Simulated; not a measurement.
# CaHBr: a trial structure relaxed, part 3 of 3

Where does CaHBr go from the start given, LiCaPb type (P-6m2, No. 187)?

DFT PBE, scalar-relativistic, plane waves, PAW. Earlier steps stand in the parts before.

## 4. The relaxation (candidate A)

File input.yaml:

```yaml
crystal:
  lattice:
    - [4.8695547107, 0.0, 0.0]
    - [-2.4347773554, 4.2171580846, 0.0]
    - [0.0, 0.0, 10.1860994065]
  atoms:
    - { symbol: Ca, position: [0.6666666667, 0.3333333333, 0.207169305] }
    - { symbol: Ca, position: [0.6666666667, 0.3333333333, 0.792830695] }
    - { symbol: Ca, position: [0.3333333333, 0.6666666667, 0.5] }
    - { symbol: H, position: [0.0, 0.0, 0.347014777] }
    - { symbol: H, position: [0.0, 0.0, 0.652985223] }
    - { symbol: H, position: [0.0, 0.0, 0.0] }
    - { symbol: Br, position: [0.3333333333, 0.6666666667, 0.2008670126] }
    - { symbol: Br, position: [0.3333333333, 0.6666666667, 0.7991329874] }
    - { symbol: Br, position: [0.6666666667, 0.3333333333, 0.5] }
basis:
  ecutwfc: 420
kpoints:
  mp_grid: { grid: [6, 6, 4] }
hamiltonian:
  xc: pbe
scf:
  occupations: { method: gaussian, width: 0.02 }
output:
  forces: true
  stress: true
  eigenvalues: true
relax:
  adjacent_minimum: "off"
  f_tol: 0.01
  max_steps: 80
  cell: { stress_tol: 0.05 }
```

Run with:

```sh
dft run input.yaml --threads 1 --pin off --max-ram 2560MiB --backend cpu --events-out ev --progress --plain --runs-dir out
```

Log:

```text
Warning: RAYON_NUM_THREADS=1 ignored (pool sized by the plan → 1); use --threads N
Engine: dft, aarch64-unknown-linux-gnu
Pseudopotentials: kind: paw
Pseudopotential: Ca, paw, valence charge 10, recommended cutoff 420 eV (normal), Ca.paw
Pseudopotential: H, paw, valence charge 1, recommended cutoff 420 eV (normal), H.paw
Pseudopotential: Br, paw, valence charge 7, recommended cutoff 420 eV (normal), Br.paw
Functional definition: PBE
  parameter kappa = 0.804
  parameter beta = 0.06672455060314922
  exchange = pbe_x(kappa = kappa, mu = beta*pi^2/3)
  correlation = pbe_c(beta = beta)
Crystal: 9 atoms, lattice volume = 209.178 Å³
Basis set: ecut = 420 eV, 4049 PW (Γ), exchange–correlation on 72×72×144 points (8 copies of the dense FFT grid, shifted against one another)
Bands: 36, of which v1, the nominal top of the filled ones, is band 27 counted from 1 (26 counted from 0)
Symmetry: 12 space group operations
Space group: P-6m2 (ITA 187), of the structure as read, at distance tolerance 5.9e-5 Å
k-points: 21 of 144 (time reversal used)
Non-local potential: Ca, projectors of the file, l = 0: 3, l = 1: 2, l = 2: 2
Non-local potential: H, projectors of the file, l = 0: 2, l = 1: 1
Non-local potential: Br, projectors of the file, l = 0: 2, l = 1: 2, l = 2: 2
PAW form: soft (Blöchl's): semilocal exchange-correlation on the pseudo side does not see the compensation charge
PAW one-centre angular grid: Ca, 110 points (default); XC on 64 Gauss nodes
PAW one-centre angular grid: H, 110 points (default); XC on 64 Gauss nodes
PAW one-centre angular grid: Br, 110 points (default); XC on 64 Gauss nodes
Initial density: superposition of atomic densities (neutral atoms: chi_scale 0, normalization atom), corrected by the library's trained network
Initial wavefunctions: pseudopotential atomic-orbital guess
Functional: x = pbe(κ = 0.804, μ = 0.2195149727645171), c = pbe(β = 0.06672455060314922)
SCF iter   1: F=—  HF=-13854.667338 eV  |F-HF|=—  |Δ(HF+E_count)|=         —  Δρ=2.07e-3  dr2=1.84e-2  ethr=1.77e-3  ⟨swp⟩=12.8  Hψ=4823  notcnv=0
preconditioner: auto → Resta (q_TF=auto, 2.177 Å⁻¹)  ε∞=4.7  [insulator: Δε(μ)=1.445 eV  Ē_g=6.518 eV  σ=0.020 eV  W_gap=1.00  n_scr=36 (ndim 8)  ℏωp=12.6 eV  f_vac=0.000  D(μ)=0.00/eV (n_scr^D=0)  ε∞_Penn≈4.7]
SCF iter   2: F=—  HF=-13854.668192 eV  |F-HF|=—  |Δ(HF+E_count)|=   8.54e-4  Δρ=1.07e-3  dr2=3.50e-3  ethr=3.40e-5  ⟨swp⟩=3.8  Hψ=1559  notcnv=0  defer=74
SCF iter   3: F=—  HF=-13854.668719 eV  |F-HF|=—  |Δ(HF+E_count)|=   5.27e-4  Δρ=4.16e-4  dr2=6.24e-4  ethr=6.49e-6  ⟨swp⟩=2.4  Hψ=1147  notcnv=0  defer=74
SCF iter   4: F=—  HF=-13854.668858 eV  |F-HF|=—  |Δ(HF+E_count)|=   1.39e-4  Δρ=8.94e-5  dr2=4.35e-5  ethr=1.16e-6  ⟨swp⟩=2.1  Hψ=993  notcnv=0  defer=74
SCF iter   5: F=—  HF=-13854.668791 eV  |F-HF|=—  |Δ(HF+E_count)|=   6.75e-5  Δρ=3.35e-5  dr2=4.47e-6  ethr=8.06e-8  ⟨swp⟩=2.0  Hψ=1189  notcnv=0  defer=74
SCF iter   6: F=—  HF=-13854.668795 eV  |F-HF|=—  |Δ(HF+E_count)|=   3.81e-6  Δρ=1.05e-5  dr2=3.06e-7  ethr=8.28e-9  ⟨swp⟩=2.0  Hψ=1186  notcnv=0  defer=74
SCF iter   7: F=-13854.668795 eV  HF=-13854.668795 eV  |F-HF|=1.26e-8  |Δ(HF+E_count)|=   1.53e-7  Δρ=3.22e-6  dr2=3.33e-8  ethr=1.85e-10  ⟨swp⟩=14.0  Hψ=4113  notcnv=0
SCF 1 converged in 7 iterations: F = -13854.668795 eV  dr2 = 3.33e-8
relax step   1: F+E_penalty+E_count = -13854.66879490 eV  Δ(F+E_penalty+E_count) = +0.000e0 eV  max|allowed force component| = 2.133e-2 eV/Å  Δτ_max = 0.0000 Å  P = +0.008 GPa  Ω = 209.178 Å³  (7 SCF iters, dr2 threshold 1.00e-7 eV, accepted)
Crystal: 9 atoms, lattice volume = 209.401 Å³
Basis set: ecut = 420 eV, 4061 PW (Γ), exchange–correlation on 72×72×144 points (8 copies of the dense FFT grid, shifted against one another)
Initial density: handed on by an earlier stage of this run
Initial wavefunctions: those handed on with the density
iter 1 solved again at ethr=2.16e-6 eV; its pass at ethr=3.10e-3 eV (dr2=1.17e-3 eV) is discarded
SCF iter   1: F=—  HF=-13854.669274 eV  |F-HF|=—  |Δ(HF+E_count)|=         —  Δρ=7.04e-4  dr2=1.38e-3  ethr=2.16e-6  ⟨swp⟩=2.6  Hψ=4374  notcnv=0
preconditioner: auto → Resta (q_TF=auto, 2.177 Å⁻¹)  ε∞=4.8  [insulator: Δε(μ)=1.475 eV  Ē_g=6.460 eV  σ=0.020 eV  W_gap=1.00  n_scr=36 (ndim 8)  ℏωp=12.6 eV  f_vac=0.005  D(μ)=0.00/eV (n_scr^D=0)  ε∞_Penn≈4.8]
SCF iter   2: F=—  HF=-13854.668902 eV  |F-HF|=—  |Δ(HF+E_count)|=   3.72e-4  Δρ=3.31e-4  dr2=2.93e-4  ethr=2.16e-6  ⟨swp⟩=2.0  Hψ=1258  notcnv=0
SCF iter   3: F=—  HF=-13854.668843 eV  |F-HF|=—  |Δ(HF+E_count)|=   5.93e-5  Δρ=7.78e-5  dr2=1.65e-5  ethr=5.42e-7  ⟨swp⟩=2.0  Hψ=1240  notcnv=0
SCF iter   4: F=—  HF=-13854.668752 eV  |F-HF|=—  |Δ(HF+E_count)|=   9.06e-5  Δρ=1.51e-5  dr2=6.84e-7  ethr=3.05e-8  ⟨swp⟩=2.0  Hψ=1260  notcnv=0
SCF iter   5: F=—  HF=-13854.668753 eV  |F-HF|=—  |Δ(HF+E_count)|=   7.04e-7  Δρ=3.75e-6  dr2=6.83e-8  ethr=1.27e-9  ⟨swp⟩=2.0  Hψ=1040  notcnv=0
SCF iter   6: F=-13854.668753 eV  HF=-13854.668753 eV  |F-HF|=1.63e-9  |Δ(HF+E_count)|=   3.57e-8  Δρ=1.29e-6  dr2=6.81e-9  ethr=5.27e-11  ⟨swp⟩=8.1  Hψ=3597  notcnv=0
SCF 2 converged in 6 iterations: F = -13854.668753 eV  dr2 = 6.81e-9
relax step   2: F+E_penalty+E_count = -13854.66875277 eV  Δ(F+E_penalty+E_count) = +4.213e-5 eV  max|allowed force component| = 2.606e-2 eV/Å  Δτ_max = 0.0129 Å  P = +0.027 GPa  Ω = 209.401 Å³  energy of the carried Pulay correction = -4.346e-5 eV  (6 SCF iters, dr2 threshold 2.84e-8 eV, accepted)
Crystal: 9 atoms, lattice volume = 209.341 Å³
iter 1 solved again at ethr=5.78e-7 eV; its pass at ethr=3.10e-3 eV (dr2=3.12e-4 eV) is discarded
SCF iter   1: F=—  HF=-13854.669161 eV  |F-HF|=—  |Δ(HF+E_count)|=         —  Δρ=3.76e-4  dr2=3.90e-4  ethr=5.78e-7  ⟨swp⟩=3.0  Hψ=4333  notcnv=0
preconditioner: auto → Resta (q_TF=auto, 2.177 Å⁻¹)  ε∞=4.8  [insulator: Δε(μ)=1.437 eV  Ē_g=6.454 eV  σ=0.020 eV  W_gap=1.00  n_scr=36 (ndim 8)  ℏωp=12.6 eV  f_vac=0.001  D(μ)=0.00/eV (n_scr^D=0)  ε∞_Penn≈4.8]
SCF iter   2: F=—  HF=-13854.669055 eV  |F-HF|=—  |Δ(HF+E_count)|=   1.06e-4  Δρ=1.74e-4  dr2=7.58e-5  ethr=5.78e-7  ⟨swp⟩=2.0  Hψ=1256  notcnv=0
SCF iter   3: F=—  HF=-13854.668969 eV  |F-HF|=—  |Δ(HF+E_count)|=   8.59e-5  Δρ=4.36e-5  dr2=4.33e-6  ethr=1.40e-7  ⟨swp⟩=2.0  Hψ=1256  notcnv=0
SCF iter   4: F=—  HF=-13854.668955 eV  |F-HF|=—  |Δ(HF+E_count)|=   1.41e-5  Δρ=7.48e-6  dr2=1.78e-7  ethr=8.01e-9  ⟨swp⟩=2.0  Hψ=1175  notcnv=0
SCF iter   5: F=-13854.668955 eV  HF=-13854.668955 eV  |F-HF|=7.58e-9  |Δ(HF+E_count)|=   1.77e-7  Δρ=2.02e-6  dr2=2.08e-8  ethr=7.86e-11  ⟨swp⟩=8.0  Hψ=3665  notcnv=0
SCF 3 converged in 5 iterations: F = -13854.668955 eV  dr2 = 2.08e-8
relax step   3: F+E_penalty+E_count = -13854.66895516 eV  Δ(F+E_penalty+E_count) = -2.024e-4 eV  max|allowed force component| = 1.166e-3 eV/Å  Δτ_max = 0.0071 Å  P = +0.006 GPa  Ω = 209.341 Å³  energy of the carried Pulay correction = -3.172e-5 eV  (5 SCF iters, dr2 threshold 4.24e-8 eV, accepted)
Initial wavefunctions: pseudopotential atomic-orbital guess (no wavefunctions were taken with the density)
iter 1 solved again at ethr=6.26e-6 eV; its pass at ethr=3.10e-3 eV (dr2=3.38e-3 eV) is discarded
SCF iter   1: F=—  HF=-13854.669062 eV  |F-HF|=—  |Δ(HF+E_count)|=         —  Δρ=1.36e-5  dr2=4.35e-8  ethr=6.26e-6  ⟨swp⟩=4.5  Hψ=6979  notcnv=0
eigensolver tolerance schedule: the retry pair's looser diagonalisation over-reported the residual by 77633.52 of it (diagonalisation noise at an unbounded share of the residual, at the tolerance the schedule requests for it); recorded, not acted on — ethr = c·dr2/N_el stays at c = 1.0e-1
preconditioner: auto → Resta (q_TF=auto, 2.177 Å⁻¹)  ε∞=4.8  [insulator: Δε(μ)=1.443 eV  Ē_g=6.454 eV  σ=0.020 eV  W_gap=1.00  n_scr=36 (ndim 8)  ℏωp=12.6 eV  f_vac=0.002  D(μ)=0.00/eV (n_scr^D=0)  ε∞_Penn≈4.8]
SCF iter   2: F=—  HF=-13854.668978 eV  |F-HF|=—  |Δ(HF+E_count)|=   8.45e-5  Δρ=6.90e-6  dr2=1.65e-8  ethr=8.06e-11  ⟨swp⟩=3.7  Hψ=1975  notcnv=0
SCF iter   3: F=—  HF=-13854.668979 eV  |F-HF|=—  |Δ(HF+E_count)|=   1.86e-6  Δρ=3.26e-6  dr2=6.32e-9  ethr=3.05e-11  ⟨swp⟩=2.3  Hψ=1002  notcnv=0
SCF iter   4: F=—  HF=-13854.668980 eV  |F-HF|=—  |Δ(HF+E_count)|=   4.98e-7  Δρ=7.36e-7  dr2=7.70e-10  ethr=1.17e-11  ⟨swp⟩=2.0  Hψ=1260  notcnv=0
SCF iter   5: F=—  HF=-13854.668980 eV  |F-HF|=—  |Δ(HF+E_count)|=   1.48e-8  Δρ=3.93e-7  dr2=1.59e-10  ethr=1.43e-12  ⟨swp⟩=2.0  Hψ=929  notcnv=0
SCF iter   6: F=-13854.668980 eV  HF=-13854.668980 eV  |F-HF|=1.82e-11  |Δ(HF+E_count)|=   1.87e-9  Δρ=1.49e-7  dr2=2.73e-11  ethr=1.00e-12  ⟨swp⟩=5.6  Hψ=2880  notcnv=0
SCF 4 converged in 6 iterations: F = -13854.668980 eV  dr2 = 2.73e-11
relax step   4: F+E_penalty+E_count = -13854.66897988 eV  Δ(F+E_penalty+E_count) = -2.471e-5 eV  max|allowed force component| = 1.163e-3 eV/Å  Δτ_max = 0.0000 Å  P = +0.006 GPa  Ω = 209.341 Å³  stress off target by 6.72e-3 GPa  SCF on the basis re-selected at this cell (its energy is not comparable with the rows above)  (6 SCF iters)
basis re-selected at this cell: Δ(F+E_penalty+E_count) = -2.471e-5 eV, ΔP = +0.000 GPa vs the last step (what re-selecting the basis moved, of the pressure what is left beyond the Pulay correction that the steps carried, after the strain that the cell walked since its last selection, with what the two solves' SCF thresholds leave and, on support functions, any second-order correction that the steps lacked; it is no measure of the basis error at this ecutwfc). This SCF's stress stands 6.72e-3 GPa from its target on what of the cell is left free (relax.cell.stress_tol is 5.00e-2 GPa) and its largest allowed force component is 1.16e-3 eV/Å (relax.f_tol is 1.00e-2 eV/Å): within both
SCF converged after 6 iterations
Free energy (F): -13854.668980 eV
Harris-Foulkes:  -13854.668980 eV  (|F-HF|=1.82e-11)
Internal energy: -13854.668980 eV  (E = F + TS)
E sigma→0 (E₀):  -13854.668980 eV
Fermi energy:    5.663629 eV
--- Per-component energies (eV) ---
  E_band       = -585.629294
  E_kinetic    = 1270.829197
  E_local      = -3486.553432  (includes V_loc(G=0)·N_el)
  E_nonlocal   = 405.416837
  E_hartree    = 1156.562594
  E_xc         = -1232.195875
  E_vxc        = -858.995730  (∫ρ·V_xc dr)
  E_paw        = -9315.799680  (= ΣΔE_a)
  E_vpaw       = -229.448180  (= ΣTr[D̂ρ^β])
  E_aug_tail   = -0.003110  (compensation charges beyond the density's cutoff)
  E_ewald      = -2652.925511
  E_smearing   = -0.000000  (= −TS)
  E_closure    = -0.000000  (closes the sum)
  Σ components = -13854.668980   (vs F -13854.668980, Δ=0.00e0)
--- Forces (eV/Å), atoms counted from 1 ---
  atom   1  Ca     0.00000000    -0.00000000    -0.00104947
  atom   2  Ca     0.00000000    -0.00000000     0.00104947
  atom   3  Ca    -0.00000000     0.00000000     0.00000000
  atom   4  H     -0.00000000     0.00000000    -0.00116335
  atom   5  H     -0.00000000     0.00000000     0.00116335
  atom   6  H      0.00000000     0.00000000     0.00000000
  atom   7  Br    -0.00000000     0.00000000     0.00057102
  atom   8  Br    -0.00000000     0.00000000    -0.00057102
  atom   9  Br     0.00000000    -0.00000000     0.00000000
  max |Σ_I F_I| component: 5.56e-17 eV/Å
--- Stress (GPa, compression-positive) ---
        0.005461      -0.000000       0.000000
       -0.000000       0.005461       0.000000
        0.000000       0.000000       0.006720
  P = ⅓ Tr σ = 0.0059 GPa (0.059 kbar)
--- Band table (eV; the first three rows and the last of 21) ---
  k-point 0: bands = ["-37.1101", "-37.1094", "-36.9257", "-18.1871", "-18.1709", "-18.0744", "-18.0744", "-18.0725", "-18.0725", "-17.9397", "-17.9323", "-17.9323", "-11.7149", "-11.1224", "-11.0717", "-0.5306", "0.0183", "0.0183", "0.1528", "0.5145", "0.5145", "0.5348", "0.5348", "1.3043", "2.8084", "4.3419", "4.3560", "7.0682", "7.1541", "7.1541", "7.6588", "7.6588", "8.2630", "8.4363", "8.4363", "8.5174"]
  k-point 1: bands = ["-37.1101", "-37.1094", "-36.9257", "-18.1859", "-18.1721", "-18.0742", "-18.0742", "-18.0728", "-18.0728", "-17.9398", "-17.9323", "-17.9323", "-11.7143", "-11.1189", "-11.0758", "-0.5557", "0.0192", "0.0192", "0.2986", "0.4866", "0.4866", "0.5623", "0.5623", "1.0796", "3.0082", "3.8977", "4.7550", "7.0593", "7.0593", "7.2682", "7.8376", "7.8376", "7.9170", "8.3881", "8.3881", "8.4080"]
  k-point 2: bands = ["-37.1101", "-37.1095", "-36.9257", "-18.1844", "-18.1735", "-18.0737", "-18.0737", "-18.0732", "-18.0732", "-17.9399", "-17.9323", "-17.9323", "-11.7138", "-11.1147", "-11.0808", "-0.5769", "0.0202", "0.0202", "0.4717", "0.4717", "0.5769", "0.5769", "0.6549", "0.6578", "3.3198", "3.5435", "4.9421", "6.9917", "6.9917", "7.6818", "7.7970", "7.8073", "8.0452", "8.0452", "8.2854", "8.2854"]
  k-point 20: bands = ["-37.1093", "-37.1086", "-36.9249", "-18.1796", "-18.1796", "-18.1204", "-18.1123", "-18.0845", "-18.0842", "-17.9722", "-17.9428", "-17.9340", "-11.5541", "-10.9705", "-10.9545", "-0.4992", "-0.3690", "-0.3205", "0.2719", "0.2957", "0.4756", "0.5666", "0.7440", "1.0274", "3.7680", "3.7834", "4.1826", "6.5906", "7.1877", "7.4956", "7.6508", "7.8919", "7.9301", "8.2975", "8.3297", "8.3803"]
--- Relaxed structure (3 steps of the walk, 3 accepted, 1 SCFs on fresh bases) ---
  F+E_penalty+E_count = -13854.66897988 eV   max|allowed force component| = 1.163e-3 eV/Å   (the final SCF, on the basis selected at the relaxed cell)
  cell:  # Å, volume = 209.3410 Å³
    - [4.869956920802813, 2.886994419203124e-11, 0.0]
    - [-2.4349784604264086, 4.217506408736642, 0.0]
    - [0.0, 0.0, 10.192330995905895]
  atoms:
    - { symbol: Ca, position: [0.6666666666666666, 0.33333333333333326, 0.20774404904124058] }
    - { symbol: Ca, position: [0.6666666666666666, 0.33333333333333326, 0.7922559509587593] }
    - { symbol: Ca, position: [0.3333333333333333, 0.6666666666666665, 0.4999999999999999] }
    - { symbol: H, position: [3.935017322579527e-34, 2.2157876417464556e-34, 0.34650439475531375] }
    - { symbol: H, position: [2.789294171617121e-34, 2.8247063830050012e-34, 0.653495605244686] }
    - { symbol: H, position: [2.823154904297968e-34, -1.5899544910628274e-34, 2.3653197018099393e-20] }
    - { symbol: Br, position: [0.3333333333333333, 0.6666666666666665, 0.20097078956194944] }
    - { symbol: Br, position: [0.3333333333333333, 0.6666666666666665, 0.7990292104380502] }
    - { symbol: Br, position: [0.6666666666666666, 0.33333333333333326, 0.4999999999999999] }
```

Wall time 58 s (1 thread of Arm Neoverse V1, shared host); peak memory 0.44 GiB.

Step by step:

```csv
step,energy from step 1 (eV/cell),largest force component (eV/Å),pressure (GPa),volume (Å³)
1,0.0000,0.0213,0.01,209.18
2,0.0000,0.0261,0.03,209.40
3,-0.0002,0.0012,0.01,209.34
4,-0.0002,0.0012,0.01,209.34
```

Step 1 is the start. Step 4 repeats the geometry before it on a plane-wave basis chosen anew for that cell, so its energy need not be comparable with the rows above.

|  | before | after | change |
| --- | --- | --- | --- |
| a (Å) | 4.870 | 4.870 | 0.0 % |
| b (Å) | 4.870 | 4.870 | 0.0 % |
| c (Å) | 10.186 | 10.192 | +0.1 % |
| volume (Å³/atom) | 23.24 | 23.26 | +0.1 % |
| shortest distance (Å) | 2.811 | 2.812 | 0.0 % |
| space group (0.01 Å) | P-6m2 | P-6m2 | same |

The run keeps the 12 symmetry operations of the start, so it could not have lowered the symmetry.

## 5. Results

The summary covers parts 1 to 3.

Formation energies count from the elements, computed with the same settings in runs not shown here.

Rows marked E are candidates relaxed earlier by the same steps.

```
candidate                                                  start  space group at the end  atoms  volume (Å³/atom)  energy above the lowest (meV/atom)  gap on the mesh (eV)  formation energy (eV/atom)
       E1  structure reported for this formula (P4/nmm, No. 129)                  P4/nmm      6             22.16                                 0.0                  4.22                      -1.344
        A                           LiCaPb type (P-6m2, No. 187)                   P-6m2      9             23.26                               574.6                  1.44                      -0.769
       E2                        CrCoGe type (P6_3/mmc, No. 194)                P6_3/mmc      6             20.03                               775.6                  0.46                      -0.569
```

In words: E1 (P4/nmm) is lowest, 575 meV/atom under A. Other structures, not tried here, may lie lower. With -1.34 eV/atom the lowest lies under the elements, which doesn't yet make it stable against other compounds of them.

These are semilocal Kohn-Sham gaps, which aren't the measured quantity. Such gaps usually fall short of the measured ones.
